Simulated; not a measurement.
# MgSc: a listed cell, distorted in several ways, part 2 of 2

A set of self-consistent runs on MgSc under random distortions, further strains and shifts, distortions that keep the symmetry, other functionals, to map its energy surface near the listed cell.

DFT PBE, scalar-relativistic, plane waves, PAW.

### Step 6. Random moves and strain, cell strained

Against the listed cell: strain xx, yy, zz, yz, xz, xy = +2.5, +1.7, +1.9, -0.3, -0.2, -0.3 %; atoms moved by 0.10 Å root mean square, at most 0.10 Å.

input.yaml

```yaml
crystal:
  lattice:
    - [3.6878730305, -0.0092069152, -0.0056464284]
    - [-0.0092069152, 3.6575909111, -0.0095305958]
    - [-0.0056464284, -0.0095305958, 3.6642083814]
  atoms:
    - { symbol: Mg, position: [-0.010254553, 0.0222497108, -0.013149073] }
    - { symbol: Sc, position: [0.510254553, 0.4777502892, 0.513149073] }
basis:
  ecutwfc: 420
kpoints:
  mp_grid: { grid: [10, 10, 10] }
hamiltonian:
  xc: pbe
scf:
  occupations: { method: gaussian, width: 0.1 }
output:
  forces: true
  stress: true
  eigenvalues: true
```

Output, cut to the lines that bear on the results:

```text
Warning: RAYON_NUM_THREADS=1 ignored (pool sized by the plan → 1); use --threads N
[...]
Pseudopotentials: kind: paw
Pseudopotential: Mg, paw, valence charge 10, recommended cutoff 420 eV (normal), Mg.paw
Pseudopotential: Sc, paw, valence charge 11, recommended cutoff 420 eV (normal), Sc.paw
Functional definition: PBE
[...]
Crystal: 2 atoms, lattice volume = 49.425 Å³
Basis set: ecut = 420 eV, 951 PW (Γ), exchange–correlation on 50×50×50 points (8 copies of the dense FFT grid, shifted against one another)
Bands: 15, of which v1, the nominal top of the filled ones, is band 11 counted from 1 (10 counted from 0)
Symmetry: 1 space group operations
Space group: P1 (ITA 1), of the structure as read, at distance tolerance 3.7e-5 Å
k-points: 504 of 1000 (time reversal used)
[...]
SCF iter   1: F=—  HF=-4059.605729 eV  |F-HF|=—  |Δ(HF+E_count)|=         —  Δρ=1.70e-3  dr2=2.43e-3  ethr=1.77e-3  ⟨swp⟩=5.0  Hψ=33389  notcnv=0
[...]
SCF iter   7: F=-4059.604376 eV  HF=-4059.604376 eV  |F-HF|=6.97e-9  |Δ(HF+E_count)|=   3.44e-8  Δρ=3.35e-6  dr2=7.81e-9  ethr=4.76e-10  ⟨swp⟩=4.3  Hψ=23332  notcnv=0
[...]
SCF converged after 7 iterations
Free energy (F): -4059.604376 eV
[...]
E sigma→0 (E₀):  -4059.597461 eV
Entropy (-TS):   -0.013830 eV (-6.915 meV/atom)
Fermi energy:    6.997500 eV
[...]
--- Forces (eV/Å), atoms counted from 1 ---
  atom   1  Mg     0.25604564    -0.53261120     0.32376317
  atom   2  Sc    -0.25604113     0.53260538    -0.32375896
[...]
--- Stress (GPa, compression-positive) ---
       -2.096327      -0.092842       0.326121
       -0.092842      -2.239573      -0.166676
        0.326121      -0.166676      -2.047804
  P = ⅓ Tr σ = -2.1279 GPa (-21.279 kbar)
--- Band table (eV; the first three rows and the last of 504) ---
  k-point 0: bands = ["-68.1261", "-42.9724", "-34.8803", "-34.8773", "-34.8768", "-21.5511", "-21.5497", "-21.5481", "1.2223", "6.9105", "6.9184", "9.1812", "9.1973", "9.2190", "11.8117"]
[...]
```

Wall time 27 s (1 thread of an Arm CPU, shared host); peak memory 0.64 GiB.

### Step 7. A distortion of lower symmetry

What differs from the listed cell: strain xx, yy, zz, yz, xz, xy = +1.9, -3.1, +0.0, +0.0, +0.0, -6.0 %; atoms moved by 0.10 Å root mean square, at most 0.10 Å.

input.yaml

```yaml
crystal:
  lattice:
    - [3.6638847008, -0.2157870744, 0.0]
    - [-0.2157870744, 3.4865077256, 0.0]
    - [0.0, 0.0, 3.594976695]
  atoms:
    - { symbol: Mg, position: [0.0, 0.0, -0.0278051872] }
    - { symbol: Sc, position: [0.5, 0.5, 0.5278051872] }
basis:
  ecutwfc: 420
kpoints:
  mp_grid: { grid: [10, 10, 10] }
hamiltonian:
  xc: pbe
scf:
  occupations: { method: gaussian, width: 0.1 }
output:
  forces: true
  stress: true
  eigenvalues: true
```

Output, cut to the lines that bear on the results:

```text
Warning: RAYON_NUM_THREADS=1 ignored (pool sized by the plan → 1); use --threads N
[...]
Pseudopotentials: kind: paw
Pseudopotential: Mg, paw, valence charge 10, recommended cutoff 420 eV (normal), Mg.paw
Pseudopotential: Sc, paw, valence charge 11, recommended cutoff 420 eV (normal), Sc.paw
Functional definition: PBE
[...]
Crystal: 2 atoms, lattice volume = 45.755 Å³
Basis set: ecut = 420 eV, 891 PW (Γ), exchange–correlation on 50×48×50 points (8 copies of the dense FFT grid, shifted against one another)
Bands: 15, of which v1, the nominal top of the filled ones, is band 11 counted from 1 (10 counted from 0)
Symmetry: 2 space group operations
Space group: P2 (ITA 3), of the structure as read, at distance tolerance 3.6e-5 Å
k-points: 312 of 1000 (time reversal used)
[...]
SCF iter   1: F=—  HF=-4059.498120 eV  |F-HF|=—  |Δ(HF+E_count)|=         —  Δρ=2.25e-3  dr2=3.03e-3  ethr=1.77e-3  ⟨swp⟩=5.0  Hψ=20691  notcnv=0
[...]
SCF iter   6: F=-4059.496602 eV  HF=-4059.496602 eV  |F-HF|=1.14e-8  |Δ(HF+E_count)|=   6.43e-8  Δρ=4.96e-6  dr2=1.62e-8  ethr=4.76e-10  ⟨swp⟩=5.0  Hψ=18275  notcnv=0
[...]
SCF converged after 6 iterations
Free energy (F): -4059.496602 eV
[...]
E sigma→0 (E₀):  -4059.490511 eV
Entropy (-TS):   -0.012182 eV (-6.091 meV/atom)
Fermi energy:    7.756933 eV
[...]
--- Forces (eV/Å), atoms counted from 1 ---
  atom   1  Mg     0.00000000     0.00000000     0.85652026
  atom   2  Sc     0.00000000     0.00000000    -0.85650973
[...]
--- Stress (GPa, compression-positive) ---
        1.366282       6.465288       0.000000
        6.465288       2.206270       0.000000
        0.000000       0.000000       2.025742
  P = ⅓ Tr σ = 1.8661 GPa (18.661 kbar)
--- Band table (eV; the first three rows and the last of 312) ---
  k-point 0: bands = ["-67.2848", "-41.9938", "-34.0604", "-34.0338", "-34.0168", "-20.5988", "-20.5691", "-20.5687", "1.7413", "7.5869", "7.6691", "9.9899", "10.0626", "10.3313", "12.5673"]
[...]
```

It took 15 s on 1 thread of an Arm CPU, shared host; peak memory 0.49 GiB.

### Step 8. A distortion that keeps the symmetry

What differs from the listed cell: strain xx, yy, zz, yz, xz, xy = +3.5, +3.5, +3.5, +0.0, +0.0, +0.0 %.

input.yaml

```yaml
crystal:
  lattice:
    - [3.7239454365, 0.0, 0.0]
    - [0.0, 3.7239454365, 0.0]
    - [0.0, 0.0, 3.7239454365]
  atoms:
    - { symbol: Mg, position: [0.0, 0.0, 0.0] }
    - { symbol: Sc, position: [0.5, 0.5, 0.5] }
basis:
  ecutwfc: 420
kpoints:
  mp_grid: { grid: [12, 12, 12] }
hamiltonian:
  xc: pbe
scf:
  occupations: { method: gaussian, width: 0.1 }
output:
  forces: true
  stress: true
  eigenvalues: true
  populations: true
```

Output, cut to the lines that bear on the results:

```text
Warning: RAYON_NUM_THREADS=1 ignored (pool sized by the plan → 1); use --threads N
[...]
Pseudopotentials: kind: paw
Pseudopotential: Mg, paw, valence charge 10, recommended cutoff 420 eV (normal), Mg.paw
Pseudopotential: Sc, paw, valence charge 11, recommended cutoff 420 eV (normal), Sc.paw
Functional definition: PBE
[...]
Crystal: 2 atoms, lattice volume = 51.643 Å³
Basis set: ecut = 420 eV, 1021 PW (Γ), exchange–correlation on 50×50×50 points (8 copies of the dense FFT grid, shifted against one another)
Bands: 15, of which v1, the nominal top of the filled ones, is band 11 counted from 1 (10 counted from 0)
Symmetry: 48 space group operations
Space group: Pm-3m (ITA 221), of the structure as read, at distance tolerance 3.7e-5 Å
k-points: 84 of 1728
[...]
SCF iter   1: F=—  HF=-4059.625407 eV  |F-HF|=—  |Δ(HF+E_count)|=         —  Δρ=1.45e-3  dr2=1.78e-3  ethr=1.77e-3  ⟨swp⟩=4.9  Hψ=5547  notcnv=0
[...]
SCF converged after 6 iterations
Free energy (F): -4059.624532 eV
[...]
E sigma→0 (E₀):  -4059.617285 eV
Entropy (-TS):   -0.014493 eV (-7.247 meV/atom)
Fermi energy:    6.616619 eV
[...]
--- Forces (eV/Å), atoms counted from 1 ---
  atom   1  Mg    -0.00000000     0.00000000    -0.00000000
  atom   2  Sc     0.00000000     0.00000000     0.00000000
[...]
--- Stress (GPa, compression-positive) ---
       -4.192577       0.000000       0.000000
        0.000000      -4.192577       0.000000
        0.000000       0.000000      -4.192577
  P = ⅓ Tr σ = -4.1926 GPa (-41.926 kbar)
--- Band table (eV; the first three rows and the last of 84) ---
  k-point 0: bands = ["-68.6174", "-43.4936", "-35.3695", "-35.3695", "-35.3695", "-22.0666", "-22.0666", "-22.0666", "0.9488", "6.5551", "6.5551", "8.6888", "8.6888", "8.6888", "11.3165"]
[...]
--- Löwdin populations: 2 sites ---
  site symbol       q [e]
     0     Mg      9.1580
     1     Sc     11.1717
  spilling = 0.031919 (of n_electrons = 21.000000)
```

Wall time 3.6 s (1 thread of an Arm CPU, shared host); peak memory 0.33 GiB.

Site by site:

| atom | Löwdin electrons |
| --- | --- |
| Mg1 | 9.16 |
| Sc2 | 11.17 |

The Löwdin counts miss 0.67 of the 21 electrons, which the atomic orbitals do not span, so they are no charges.

### Step 9. A distortion of lower symmetry

Against the listed cell: strain xx, yy, zz, yz, xz, xy = -0.6, -0.6, +0.9, +0.0, +0.0, +0.0 %; atoms moved by 0.10 Å root mean square, at most 0.10 Å.

input.yaml

```yaml
crystal:
  lattice:
    - [3.5758795389, 0.0, 0.0]
    - [0.0, 3.5758795389, 0.0]
    - [0.0, 0.0, 3.6298263075]
  atoms:
    - { symbol: Mg, position: [0.0, 0.0, -0.0278051872] }
    - { symbol: Sc, position: [0.5, 0.5, 0.5278051872] }
basis:
  ecutwfc: 420
kpoints:
  mp_grid: { grid: [10, 10, 10] }
hamiltonian:
  xc: pbe
scf:
  occupations: { method: gaussian, width: 0.1 }
output:
  forces: true
  stress: true
  eigenvalues: true
```

Output, cut to the lines that bear on the results:

```text
Warning: RAYON_NUM_THREADS=1 ignored (pool sized by the plan → 1); use --threads N
[...]
Pseudopotentials: kind: paw
Pseudopotential: Mg, paw, valence charge 10, recommended cutoff 420 eV (normal), Mg.paw
Pseudopotential: Sc, paw, valence charge 11, recommended cutoff 420 eV (normal), Sc.paw
Functional definition: PBE
[...]
Crystal: 2 atoms, lattice volume = 46.414 Å³
Basis set: ecut = 420 eV, 913 PW (Γ), exchange–correlation on 48×48×50 points (8 copies of the dense FFT grid, shifted against one another)
Bands: 15, of which v1, the nominal top of the filled ones, is band 11 counted from 1 (10 counted from 0)
Symmetry: 8 space group operations
Space group: P4mm (ITA 99), of the structure as read, at distance tolerance 3.6e-5 Å
k-points: 126 of 1000 (time reversal used)
[...]
SCF iter   1: F=—  HF=-4059.618152 eV  |F-HF|=—  |Δ(HF+E_count)|=         —  Δρ=2.12e-3  dr2=3.32e-3  ethr=1.77e-3  ⟨swp⟩=5.0  Hψ=8367  notcnv=0
[...]
SCF iter   6: F=-4059.616798 eV  HF=-4059.616798 eV  |F-HF|=2.12e-8  |Δ(HF+E_count)|=   6.32e-8  Δρ=5.85e-6  dr2=2.52e-8  ethr=4.76e-10  ⟨swp⟩=5.0  Hψ=7079  notcnv=0
[...]
SCF converged after 6 iterations
Free energy (F): -4059.616798 eV
[...]
E sigma→0 (E₀):  -4059.610150 eV
Entropy (-TS):   -0.013296 eV (-6.648 meV/atom)
Fermi energy:    7.583842 eV
[...]
--- Forces (eV/Å), atoms counted from 1 ---
  atom   1  Mg     0.00000000     0.00000000     0.78599231
  atom   2  Sc    -0.00000000     0.00000000    -0.78597915
[...]
--- Stress (GPa, compression-positive) ---
        1.096810       0.000000      -0.000000
        0.000000       1.096810       0.000000
       -0.000000       0.000000       0.072097
  P = ⅓ Tr σ = 0.7552 GPa (7.552 kbar)
--- Band table (eV; the first three rows and the last of 126) ---
  k-point 0: bands = ["-67.4015", "-42.2044", "-34.1536", "-34.1536", "-34.1528", "-20.7923", "-20.7807", "-20.7807", "1.6390", "7.4623", "7.4733", "9.9618", "9.9618", "10.0009", "12.6074"]
[...]
```

Wall time 5.2 s (1 thread of an Arm CPU, shared host); peak memory 0.37 GiB.

Sizes of the forces (eV/Å): Mg1 0.79, Sc2 0.79.

### Step 10. All points side by side

What follows sums up all 2 parts.

```
step                                             case  energy (meV/atom)  pressure (GPa)  largest force (eV/Å)  gap on the mesh (eV)
   2                       a change within a subgroup               +0.0            -2.8                  0.25                  0.00
   3             a distortion that keeps the symmetry              +22.1            -5.1                  0.00                  0.00
   4  another functional, on a distorted cell: PBEsol                n/a            -1.7                  0.00                  0.00
   5  another functional, on a distorted cell: r2SCAN                n/a            -5.2                  0.00                  0.00
   6           random moves and strain, cell strained              +9.0*            -2.1                  0.67                  0.00
   7                   a distortion of lower symmetry             +62.5*             1.9                  0.86                  0.00
   8             a distortion that keeps the symmetry               -0.9            -4.2                  0.00                  0.00
   9                   a distortion of lower symmetry              +2.6*             0.8                  0.79                  0.00
```

Energies are counted from step 2, with the smearing taken to zero; a star marks another k mesh, which can shift energies by itself, so starred rows don't rank against the others. Other atoms or functionals have another zero of energy (n/a). A gap of 0.00 means none on the mesh at this level.

**Reading.** Among the distorted cells of the listed formula and level the largest force, 0.86 eV/Å, comes in step 7, shared by 2 atoms. The pressure is 1.9 GPa in the smallest cell and -5.1 GPa in the largest; between them shape and moved atoms count too. The distorted cells of the listed formula and level show no gap on the mesh.
